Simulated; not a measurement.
# SnAu: levels of theory

Aim: for SnAu, compare levels of theory.

Computed with an electronic-structure code (DFT LDA, scalar-relativistic, plane waves, PAW, and further levels as typed in the inputs, unless a step's input says otherwise).

**Measured values to compare with.**

Structure determination on bulk crystals gives $a = 4.322$ Å and $c = 5.523$ Å, values quoted from earlier work [1].

Core-level photoemission with Al K$\alpha$ radiation was applied to a layer about 11 nm thick, made by depositing tin on Au(111) at room temperature, with a Au:Sn ratio of 0.9. Line-shape fits place Sn $4d_{5/2}$ at $24.18 \pm 0.05$ eV below the Fermi level, deeper than in tin metal, and Au $4f_{7/2}$ at 84.87 eV; the gold fit also has a second component at lower binding energy [1]. Screening of the core hole lowers such energies relative to a frozen-orbital calculation.

For an interdiffused 5 nm Au/Sn bilayer on Si(100), Sn $3d_{5/2}$ lies at 485.0 eV, which the source reads as a shift of 1.0 eV from metallic tin and as confirming a bimetallic compound [2]. The same value is given for the AuSn and AuSn$_2$ samples, and tin metal is usually placed close to this energy too, so this line alone is weak evidence of alloying and does not identify the phase.

Valence-band photoemission from thick AuSn layers on Au(111), where the substrate signal is almost fully suppressed, shows Au $5d$ peaks at 4.9 and 7 eV below the Fermi level, with a shoulder at 5.9 eV between them [1]. A weaker peak at 1.3 eV, which grows with tin deposition, is assigned with the help of a calculation to hybridised Au $5d$ and Sn $5p$ states [1]. These are maxima of a spectrum weighted by photoemission cross-sections, not energies of single bands.

Sources

[1] "Electronic structure of Au-Sn compounds grown on Au(111)" (2019, arXiv:1911.10002)
[2] "Microstructure and Optical Properties of Nanostructural Thin Films Fabricated through Oxidation of Au–Sn Intermetallic Compounds" (2021, doi:10.3390/ma14144034)

The values used for the comparison:

“Electronic structure of Au-Sn compounds grown on Au(111)”, 2019, arxiv:1911.10002 quotes, for a bulk crystal of SnAu: lattice constant a 4.322 Å; lattice constant c 5.523 Å.

The runs below are set against these values where they give the same quantity.

### 1 The system as given

Symmetry: P6_3/mmc, No. 194, hexagonal system. Conventional cell: a = 4.322 Å, b = 4.322 Å, c = 5.523 Å, α = 90.00°, β = 90.00°, γ = 120.00°. Au (site symmetry -3m) is surrounded by 2 Au at 2.76 Å and 6 Sn at 2.85 Å. Around Sn (site symmetry -6m2) lie 6 Au at 2.85 Å.

As a file:

```
CELL_PARAMETERS angstrom
4.32200 0.00000 0.00000
-2.16100 3.74296 0.00000
0.00000 0.00000 5.52300
ATOMIC_POSITIONS crystal
Au 0.00000 0.00000 0.00000
Au 0.00000 0.00000 0.50000
Sn 0.33333 0.66667 0.25000
Sn 0.66667 0.33333 0.75000
```

### 2 Relaxing cell and atoms: SnAu, no spin

The input, input.yaml:

```yaml
crystal:
  lattice:
    - [4.322, 0.0, 0.0]
    - [-2.161, 3.7429617952, 0.0]
    - [0.0, 0.0, 5.523]
  atoms:
    - { symbol: Au, position: [0.0, 0.0, 0.0] }
    - { symbol: Au, position: [0.0, 0.0, 0.5] }
    - { symbol: Sn, position: [0.3333333333, 0.6666666667, 0.25] }
    - { symbol: Sn, position: [0.6666666667, 0.3333333333, 0.75] }
scf:
  occupations: { method: gaussian, width: 0.1 }
output:
  forces: true
  stress: true
  write_density: true
  write_potential: true
  elf: true
  volumetric_format: npy
kpoints:
  mp_grid: { grid: [12, 12, 8] }
hamiltonian:
  xc: lda
relax:
  f_tol: 0.005
  cell: { stress_tol: 0.05 }
```

The run is started by

```console
dft run input.yaml --threads 8 --pin off --max-ram 20480MiB --backend cpu --events-out ev --progress --plain --runs-dir out
```

The program printed:

```text
Warning: RAYON_NUM_THREADS=8 ignored (pool sized by the plan → 8); use --threads N
Engine: dft, aarch64-unknown-linux-gnu
Pseudopotentials: kind: paw
Pseudopotential: Au, paw, valence charge 19, recommended cutoff 420 eV (normal), Au.paw
Pseudopotential: Sn, paw, valence charge 14, recommended cutoff 420 eV (normal), Sn.paw
Functional definition: SPW92
  exchange = slater_x
  correlation = pw_c
Crystal: 4 atoms, lattice volume = 89.346 Å³
Basis set: ecut = 420 eV, 1765 PW (Γ)
Bands: 40, of which v1, the nominal top of the filled ones, is band 33 counted from 1 (32 counted from 0)
Symmetry: 24 space group operations
Space group: P63/mmc (ITA 194), of the structure as read, at distance tolerance 4.5e-5 Å
k-points: 95 of 1152
Non-local potential: Au, projectors of the file, l = 0: 3, l = 1: 2, l = 2: 2, l = 3: 1
Non-local potential: Sn, projectors of the file, l = 0: 2, l = 1: 2, l = 2: 2, l = 3: 2
PAW form: soft (Blöchl's): semilocal exchange-correlation on the pseudo side does not see the compensation charge
PAW frozen core: Au, regenerated for the run's functional, and the local potential with it (the file was generated under x = pbe(κ = 0.804, μ = 0.2195149727645171), c = pbe(β = 0.06672455060314922))
PAW frozen core: Sn, regenerated for the run's functional, and the local potential with it (the file was generated under x = pbe(κ = 0.804, μ = 0.2195149727645171), c = pbe(β = 0.06672455060314922))
PAW one-centre angular grid: Au, 590 points (default); XC on 64 Gauss nodes
PAW one-centre angular grid: Sn, 590 points (default); XC on 64 Gauss nodes
Initial density: superposition of atomic densities (neutral atoms: chi_scale 0, normalization atom), corrected by the library's trained network
Initial wavefunctions: pseudopotential atomic-orbital guess
Functional: x = slater, c = lda
SCF iter   1: F=—  HF=-37489.795536 eV  |F-HF|=—  |Δ(HF+E_count)|=         —  Δρ=7.19e-3  dr2=2.11e-2  ethr=1.77e-3  ⟨swp⟩=6.9  Hψ=15531  notcnv=0  defer=11
preconditioner: auto → LDOS  [metal: Δε(μ)=0.026 eV  Ē_g=15.632 eV  σ=0.100 eV  W_gap=0.15  n_scr=22 (ndim 8)  ℏωp=27.8 eV  f_vac=0.022  D(μ)=1.41/eV (n_scr^D=8)  β→1.0]
SCF iter   2: F=—  HF=-37489.792796 eV  |F-HF|=—  |Δ(HF+E_count)|=   2.74e-3  Δρ=3.28e-3  dr2=7.81e-3  ethr=3.20e-5  ⟨swp⟩=2.0  Hψ=7401  notcnv=0  defer=179
SCF iter   3: F=—  HF=-37489.788181 eV  |F-HF|=—  |Δ(HF+E_count)|=   4.61e-3  Δρ=6.71e-4  dr2=2.44e-4  ethr=1.18e-5  ⟨swp⟩=2.0  Hψ=5975  notcnv=0  defer=179
SCF iter   4: F=—  HF=-37489.788109 eV  |F-HF|=—  |Δ(HF+E_count)|=   7.25e-5  Δρ=1.58e-4  dr2=1.87e-5  ethr=3.70e-7  ⟨swp⟩=2.0  Hψ=6533  notcnv=0  defer=179
SCF iter   5: F=—  HF=-37489.788101 eV  |F-HF|=—  |Δ(HF+E_count)|=   7.80e-6  Δρ=2.57e-5  dr2=3.36e-7  ethr=2.83e-8  ⟨swp⟩=2.8  Hψ=6738  notcnv=0  defer=179
SCF iter   6: F=-37489.788101 eV  HF=-37489.788101 eV  |F-HF|=2.18e-10  |Δ(HF+E_count)|=   9.49e-8  Δρ=5.07e-6  dr2=1.44e-8  ethr=1.52e-10  ⟨swp⟩=8.7  Hψ=22666  notcnv=0
SCF 1 converged in 6 iterations: F = -37489.788101 eV  dr2 = 1.44e-8
relax step   1: F+E_penalty+E_count = -37489.78810130 eV  Δ(F+E_penalty+E_count) = +0.000e0 eV  max|allowed force component| = 2.660e-17 eV/Å  Δτ_max = 0.0000 Å  P = -1.496 GPa  Ω = 89.346 Å³  (6 SCF iters, dr2 threshold 1.00e-7 eV, accepted)
Crystal: 4 atoms, lattice volume = 86.077 Å³
Basis set: ecut = 420 eV, 1669 PW (Γ)
Initial density: handed on by an earlier stage of this run
Initial wavefunctions: those handed on with the density
iter 1 solved again at ethr=5.06e-5 eV; its pass at ethr=3.10e-3 eV (dr2=3.34e-2 eV) is discarded
SCF iter   1: F=—  HF=-37489.792926 eV  |F-HF|=—  |Δ(HF+E_count)|=         —  Δρ=4.73e-3  dr2=3.39e-2  ethr=5.06e-5  ⟨swp⟩=1.2  Hψ=18141  notcnv=0
preconditioner: auto → LDOS  [metal: Δε(μ)=0.003 eV  Ē_g=15.894 eV  σ=0.100 eV  W_gap=0.02  n_scr=22 (ndim 8)  ℏωp=28.3 eV  f_vac=0.017  D(μ)=1.54/eV (n_scr^D=8)  β→1.0]
SCF iter   2: F=—  HF=-37489.787076 eV  |F-HF|=—  |Δ(HF+E_count)|=   5.85e-3  Δρ=3.60e-3  dr2=1.11e-2  ethr=5.06e-5  ⟨swp⟩=2.0  Hψ=5329  notcnv=0
SCF iter   3: F=—  HF=-37489.784150 eV  |F-HF|=—  |Δ(HF+E_count)|=   2.93e-3  Δρ=6.74e-4  dr2=4.44e-4  ethr=1.69e-5  ⟨swp⟩=2.3  Hψ=6616  notcnv=0
SCF iter   4: F=—  HF=-37489.784010 eV  |F-HF|=—  |Δ(HF+E_count)|=   1.39e-4  Δρ=7.70e-5  dr2=6.59e-6  ethr=6.72e-7  ⟨swp⟩=2.0  Hψ=5848  notcnv=0
SCF iter   5: F=—  HF=-37489.784005 eV  |F-HF|=—  |Δ(HF+E_count)|=   5.04e-6  Δρ=2.19e-5  dr2=2.39e-7  ethr=6.06e-10  ⟨swp⟩=10.2  Hψ=29570  notcnv=0
SCF iter   6: F=-37489.784005 eV  HF=-37489.784005 eV  |F-HF|=2.11e-10  |Δ(HF+E_count)|=   9.98e-8  Δρ=2.98e-6  dr2=4.54e-9  ethr=3.63e-10  ⟨swp⟩=7.0  Hψ=24196  notcnv=0
SCF 2 converged in 6 iterations: F = -37489.784005 eV  dr2 = 4.54e-9
relax step   2: F+E_penalty+E_count = -37489.78400512 eV  Δ(F+E_penalty+E_count) = +4.096e-3 eV  max|allowed force component| = 6.187e-17 eV/Å  Δτ_max = 0.0000 Å  P = +2.160 GPa  Ω = 86.077 Å³  energy of the carried Pulay correction = +9.356e-4 eV  (6 SCF iters, dr2 threshold 4.00e-7 eV, rejected (line search))
Crystal: 4 atoms, lattice volume = 87.964 Å³
Basis set: ecut = 420 eV, 1729 PW (Γ)
iter 1 solved again at ethr=1.77e-5 eV; its pass at ethr=3.10e-3 eV (dr2=1.17e-2 eV) is discarded
SCF iter   1: F=—  HF=-37489.798585 eV  |F-HF|=—  |Δ(HF+E_count)|=         —  Δρ=2.75e-3  dr2=1.18e-2  ethr=1.77e-5  ⟨swp⟩=1.2  Hψ=18454  notcnv=0
preconditioner: auto → LDOS  [metal: Δε(μ)=0.025 eV  Ē_g=15.783 eV  σ=0.100 eV  W_gap=0.14  n_scr=22 (ndim 8)  ℏωp=28.0 eV  f_vac=0.021  D(μ)=1.43/eV (n_scr^D=8)  β→1.0]
SCF iter   2: F=—  HF=-37489.796936 eV  |F-HF|=—  |Δ(HF+E_count)|=   1.65e-3  Δρ=2.42e-3  dr2=5.59e-3  ethr=1.77e-5  ⟨swp⟩=2.0  Hψ=5115  notcnv=0
SCF iter   3: F=—  HF=-37489.795485 eV  |F-HF|=—  |Δ(HF+E_count)|=   1.45e-3  Δρ=3.81e-4  dr2=1.60e-4  ethr=8.47e-6  ⟨swp⟩=2.0  Hψ=5145  notcnv=0
SCF iter   4: F=—  HF=-37489.795436 eV  |F-HF|=—  |Δ(HF+E_count)|=   4.85e-5  Δρ=4.72e-5  dr2=2.31e-6  ethr=2.42e-7  ⟨swp⟩=2.0  Hψ=5086  notcnv=0
SCF iter   5: F=—  HF=-37489.795457 eV  |F-HF|=—  |Δ(HF+E_count)|=   2.03e-5  Δρ=1.03e-5  dr2=6.17e-8  ethr=3.49e-9  ⟨swp⟩=2.4  Hψ=6000  notcnv=0
SCF iter   6: F=—  HF=-37489.795457 eV  |F-HF|=—  |Δ(HF+E_count)|=   2.15e-8  Δρ=1.51e-6  dr2=1.46e-9  ethr=9.35e-11  ⟨swp⟩=2.0  Hψ=6105  notcnv=0
SCF iter   7: F=—  HF=-37489.795457 eV  |F-HF|=—  |Δ(HF+E_count)|=  2.33e-10  Δρ=3.89e-7  dr2=7.02e-11  ethr=2.22e-12  ⟨swp⟩=2.0  Hψ=6162  notcnv=0
SCF iter   8: F=-37489.795457 eV  HF=-37489.795457 eV  |F-HF|=0.00e0  |Δ(HF+E_count)|=  2.91e-11  Δρ=3.79e-8  dr2=5.55e-13  ethr=1.00e-12  ⟨swp⟩=5.9  Hψ=15657  notcnv=0
SCF 3 converged in 8 iterations: F = -37489.795457 eV  dr2 = 5.55e-13
relax step   3: F+E_penalty+E_count = -37489.79545651 eV  Δ(F+E_penalty+E_count) = -7.355e-3 eV  max|allowed force component| = 3.585e-17 eV/Å  Δτ_max = 0.0000 Å  P = -0.066 GPa  Ω = 87.964 Å³  energy of the carried Pulay correction = +3.902e-4 eV  (8 SCF iters, accepted)
Crystal: 4 atoms, lattice volume = 87.900 Å³
iter 1 solved again at ethr=2.00e-8 eV; its pass at ethr=3.10e-3 eV (dr2=1.32e-5 eV) is discarded
SCF iter   1: F=—  HF=-37489.795500 eV  |F-HF|=—  |Δ(HF+E_count)|=         —  Δρ=1.00e-4  dr2=1.49e-5  ethr=2.00e-8  ⟨swp⟩=2.6  Hψ=16971  notcnv=0
preconditioner: auto → LDOS  [metal: Δε(μ)=0.016 eV  Ē_g=15.779 eV  σ=0.100 eV  W_gap=0.09  n_scr=22 (ndim 8)  ℏωp=28.0 eV  f_vac=0.021  D(μ)=1.48/eV (n_scr^D=8)  β→1.0]
SCF iter   2: F=—  HF=-37489.795497 eV  |F-HF|=—  |Δ(HF+E_count)|=   2.38e-6  Δρ=8.11e-5  dr2=6.00e-6  ethr=2.00e-8  ⟨swp⟩=2.0  Hψ=5190  notcnv=0
SCF iter   3: F=—  HF=-37489.795496 eV  |F-HF|=—  |Δ(HF+E_count)|=   1.54e-6  Δρ=1.67e-5  dr2=2.82e-7  ethr=9.10e-9  ⟨swp⟩=2.0  Hψ=6729  notcnv=0
SCF iter   4: F=-37489.795496 eV  HF=-37489.795496 eV  |F-HF|=3.99e-9  |Δ(HF+E_count)|=   7.57e-8  Δρ=2.10e-6  dr2=4.74e-9  ethr=2.76e-11  ⟨swp⟩=6.8  Hψ=23406  notcnv=0
SCF 4 converged in 4 iterations: F = -37489.795496 eV  dr2 = 4.74e-9
relax step   4: F+E_penalty+E_count = -37489.79549585 eV  Δ(F+E_penalty+E_count) = -3.933e-5 eV  max|allowed force component| = 2.313e-17 eV/Å  Δτ_max = 0.0000 Å  P = -0.000 GPa  Ω = 87.900 Å³  energy of the carried Pulay correction = +4.081e-4 eV  (4 SCF iters, dr2 threshold 1.82e-8 eV, accepted)
Initial wavefunctions: pseudopotential atomic-orbital guess (no wavefunctions were taken with the density)
iter 1 solved again at ethr=5.69e-8 eV; its pass at ethr=3.10e-3 eV (dr2=3.75e-5 eV) is discarded
SCF iter   1: F=—  HF=-37489.795094 eV  |F-HF|=—  |Δ(HF+E_count)|=         —  Δρ=2.24e-5  dr2=6.37e-8  ethr=5.69e-8  ⟨swp⟩=4.1  Hψ=25580  notcnv=0
preconditioner: auto → LDOS  [metal: Δε(μ)=0.016 eV  Ē_g=15.779 eV  σ=0.100 eV  W_gap=0.09  n_scr=22 (ndim 8)  ℏωp=28.0 eV  f_vac=0.021  D(μ)=1.47/eV (n_scr^D=8)  β→1.0]
SCF iter   2: F=—  HF=-37489.795088 eV  |F-HF|=—  |Δ(HF+E_count)|=   5.60e-6  Δρ=5.30e-6  dr2=1.50e-8  ethr=9.64e-11  ⟨swp⟩=2.1  Hψ=6949  notcnv=0
SCF iter   3: F=—  HF=-37489.795088 eV  |F-HF|=—  |Δ(HF+E_count)|=   8.05e-9  Δρ=1.84e-6  dr2=2.58e-9  ethr=2.27e-11  ⟨swp⟩=2.0  Hψ=6930  notcnv=0
SCF iter   4: F=—  HF=-37489.795088 eV  |F-HF|=—  |Δ(HF+E_count)|=   1.08e-9  Δρ=3.28e-7  dr2=6.61e-11  ethr=3.91e-12  ⟨swp⟩=2.0  Hψ=6150  notcnv=0
SCF iter   5: F=-37489.795088 eV  HF=-37489.795088 eV  |F-HF|=7.28e-12  |Δ(HF+E_count)|=  2.18e-11  Δρ=8.47e-8  dr2=6.29e-12  ethr=1.00e-12  ⟨swp⟩=7.2  Hψ=18969  notcnv=0
SCF 5 converged in 5 iterations: F = -37489.795088 eV  dr2 = 6.29e-12
relax step   5: F+E_penalty+E_count = -37489.79508828 eV  Δ(F+E_penalty+E_count) = +4.076e-4 eV  max|allowed force component| = 9.252e-18 eV/Å  Δτ_max = 0.0000 Å  P = +0.001 GPa  Ω = 87.900 Å³  stress off target by 3.65e-3 GPa  SCF on the basis re-selected at this cell (its energy is not comparable with the rows above)  (5 SCF iters)
basis re-selected at this cell: Δ(F+E_penalty+E_count) = +4.076e-4 eV, ΔP = +0.002 GPa vs the last step (what re-selecting the basis moved, of the pressure what is left beyond the Pulay correction that the steps carried, after the strain that the cell walked since its last selection, with what the two solves' SCF thresholds leave and, on support functions, any second-order correction that the steps lacked; it is no measure of the basis error at this ecutwfc). This SCF's stress stands 3.65e-3 GPa from its target on what of the cell is left free (relax.cell.stress_tol is 5.00e-2 GPa) and its largest allowed force component is 9.25e-18 eV/Å (relax.f_tol is 5.00e-3 eV/Å): within both
SCF converged after 5 iterations
Free energy (F): -37489.795088 eV
Harris-Foulkes:  -37489.795088 eV  (|F-HF|=7.28e-12)
Internal energy: -37489.787716 eV  (E = F + TS)
E sigma→0 (E₀):  -37489.791402 eV
Entropy (-TS):   -0.007372 eV (-1.843 meV/atom)
Fermi energy:    14.561260 eV
--- Per-component energies (eV) ---
  E_band       = -740.985374
  E_kinetic    = 1588.810737
  E_local      = -6221.451888  (includes V_loc(G=0)·N_el)
  E_nonlocal   = 103.354253
  E_hartree    = 2991.935701
  E_xc         = -1213.810083
  E_vxc        = -750.449413  (∫ρ·V_xc dr)
  E_paw        = -26836.647237  (= ΣΔE_a)
  E_vpaw       = -1445.122717  (= ΣTr[D̂ρ^β])
  E_aug_tail   = 0.002481  (compensation charges beyond the density's cutoff)
  E_ewald      = -7903.876912
  E_core_change = 1.895232  (= ΣΔE_core)
  E_smearing   = -0.007372  (= −TS)
  E_closure    = 0.000000  (closes the sum)
  Σ components = -37489.795088   (vs F -37489.795088, Δ=0.00e0)
--- Forces (eV/Å), atoms counted from 1 ---
  atom   1  Au     0.00000000    -0.00000000     0.00000000
  atom   2  Au    -0.00000000    -0.00000000     0.00000000
  atom   3  Sn     0.00000000     0.00000000     0.00000000
  atom   4  Sn     0.00000000    -0.00000000     0.00000000
  max |Σ_I F_I| component: 4.63e-18 eV/Å
--- Stress (GPa, compression-positive) ---
       -0.000260      -0.000000       0.000000
        0.000000      -0.000260       0.000000
        0.000000       0.000000       0.003645
  P = ⅓ Tr σ = 0.0010 GPa (0.010 kbar)
--- Band table (eV; the first three rows and the last of 95) ---
  k-point 0: bands = ["-91.9593", "-91.9512", "-43.3907", "-43.2674", "-43.2674", "-43.2494", "-43.2494", "-43.1918", "-6.9700", "-6.9700", "-6.9508", "-6.9508", "-6.9423", "-6.9423", "-6.9242", "-6.9059", "-6.8995", "-6.8995", "3.3555", "7.6874", "7.9499", "8.1928", "8.1928", "8.1971", "9.0524", "9.0524", "9.7502", "9.7502", "10.7302", "10.7302", "13.6870", "15.4369", "15.4369", "17.4765", "17.6579", "17.9857", "17.9857", "18.7080", "20.4934", "20.4934"]
  k-point 1: bands = ["-91.9590", "-91.9515", "-43.3832", "-43.2667", "-43.2667", "-43.2501", "-43.2501", "-43.1995", "-6.9692", "-6.9692", "-6.9515", "-6.9515", "-6.9408", "-6.9408", "-6.9234", "-6.9064", "-6.9012", "-6.9012", "3.4437", "7.1261", "7.7903", "8.2499", "8.2499", "8.9502", "9.0910", "9.0910", "9.6976", "9.6976", "10.6081", "10.6081", "13.5649", "15.6069", "15.6069", "17.3271", "17.6953", "17.9554", "17.9554", "18.7890", "20.4542", "20.4542"]
  k-point 2: bands = ["-91.9581", "-91.9523", "-43.3618", "-43.2648", "-43.2648", "-43.2520", "-43.2520", "-43.2212", "-6.9669", "-6.9669", "-6.9534", "-6.9534", "-6.9365", "-6.9365", "-6.9211", "-6.9082", "-6.9061", "-6.9061", "3.7046", "6.2260", "8.0896", "8.4159", "8.4159", "9.2047", "9.2047", "9.5147", "9.5427", "9.5427", "10.3074", "10.3074", "13.4603", "16.0484", "16.0484", "16.5535", "17.8444", "17.8444", "18.2589", "18.9475", "20.3742", "20.3742"]
  k-point 94: bands = ["-91.9552", "-91.9552", "-43.2917", "-43.2917", "-43.2589", "-43.2589", "-43.2588", "-43.2588", "-6.9473", "-6.9473", "-6.9395", "-6.9395", "-6.9381", "-6.9381", "-6.9378", "-6.9378", "-6.8936", "-6.8936", "6.2493", "6.2493", "8.6833", "8.6833", "8.8486", "8.8486", "9.2764", "9.2764", "9.7295", "9.7295", "9.7644", "9.7644", "11.2655", "11.2655", "12.2559", "12.2559", "19.6384", "19.6384", "20.5290", "20.5290", "21.5193", "21.5193"]
--- Relaxed structure (4 steps of the walk, 3 accepted, 1 SCFs on fresh bases) ---
  F+E_penalty+E_count = -37489.79508828 eV   max|allowed force component| = 9.252e-18 eV/Å   (the final SCF, on the basis selected at the relaxed cell)
  cell:  # Å, volume = 87.9001 Å³
    - [4.292854369881162, 0.0, 0.0]
    - [-2.146427184940581, 3.7177209390641255, 0.0]
    - [0.0, 0.0, 5.507650049310164]
  atoms:
    - { symbol: Au, position: [-1.8758536756113257e-34, -1.3727954458241522e-34, 0.0] }
    - { symbol: Au, position: [-1.8798735744277948e-34, -1.38083524345709e-34, 0.5] }
    - { symbol: Sn, position: [0.33333333333333337, 0.6666666666666667, 0.25] }
    - { symbol: Sn, position: [0.6666666666666667, 0.33333333333333337, 0.75] }
```

It took 12 s on 8 threads of Arm Neoverse V1, shared host; peak memory 0.66 GiB.

Relaxation path:

```
step  energy from step 1 (eV/cell)  largest force component (eV/Å)  pressure (GPa)  volume (Å³)
   1                        0.0000                          0.0000           -1.50        89.35
   2                        0.0041                          0.0000            2.16        86.08
   3                       -0.0074                          0.0000           -0.07        87.96
   4                       -0.0074                          0.0000            0.00        87.90
   5                       -0.0070                          0.0000            0.00        87.90
```

Step 1 is the start. Step 5 repeats the geometry before it on a plane-wave basis chosen anew for that cell, so its energy need not be comparable with the rows above. Step 2 was tried and not accepted.

|  | before | after | change |
| --- | --- | --- | --- |
| a (Å) | 4.322 | 4.293 | -0.7 % |
| b (Å) | 4.322 | 4.293 | -0.7 % |
| c (Å) | 5.523 | 5.508 | -0.3 % |
| volume (Å³/atom) | 22.34 | 21.98 | -1.6 % |
| shortest distance (Å) | 2.761 | 2.754 | -0.3 % |
| space group (0.01 Å) | P6_3/mmc | P6_3/mmc | same |

The run keeps the 24 symmetry operations of the start, so it could not have lowered the symmetry.

Density in a lattice plane of the grid's cell (edges 4.29 and 5.51 Å, at 1.000 of the third edge), which holds Au.

Ten even steps from ' ' (0.10 e/Å³) to '@' (15.08 e/Å³):
```
##**==..                      ..==**
==--::                          ::--
....                              ..
                                    
                                    
                                    
....                              ..
==--::                          ::--
##**==..                      ..==**
@@%%++::                      ::++%%
##**==..                      ..==**
==--::                          ::--
....                              ..
                                    
                                    
                                    
....                              ..
==--::                          ::--
##**==..                      ..==**
@@%%++::                      ::++%%
```
Columns run along the first of these edges and rows up along the second, over one cell in 18 and 20 even steps from the bottom left corner. Atoms in the plane (fractional): Au at (1.00, 0.00), Au at (1.00, 0.50).

ELF in the same plane.

Values, 12 rows by 10 columns:
```
0.61 0.54 0.38 0.29 0.26 0.25 0.26 0.29 0.38 0.54
0.37 0.33 0.28 0.29 0.29 0.30 0.29 0.29 0.28 0.33
0.26 0.26 0.26 0.28 0.29 0.30 0.29 0.28 0.26 0.26
0.37 0.33 0.28 0.29 0.29 0.30 0.29 0.29 0.28 0.33
0.61 0.54 0.38 0.29 0.26 0.25 0.26 0.29 0.38 0.54
0.79 0.61 0.44 0.30 0.24 0.20 0.24 0.30 0.44 0.61
0.61 0.54 0.38 0.29 0.26 0.25 0.26 0.29 0.38 0.54
0.37 0.33 0.28 0.29 0.29 0.30 0.29 0.29 0.28 0.33
0.26 0.26 0.26 0.28 0.29 0.30 0.29 0.28 0.26 0.26
0.37 0.33 0.28 0.29 0.29 0.30 0.29 0.29 0.28 0.33
0.61 0.54 0.38 0.29 0.26 0.25 0.26 0.29 0.38 0.54
0.79 0.61 0.44 0.30 0.24 0.20 0.24 0.30 0.44 0.61
```
Columns run along the first of these edges and rows up along the second, over one cell in 10 and 12 even steps from the bottom left corner. Atoms in the plane (fractional): Au at (1.00, 0.00), Au at (1.00, 0.50).

Both are smooth fields of the valence electrons: close to the nuclei they are not physical.

(Continued in part 2 of 3.)
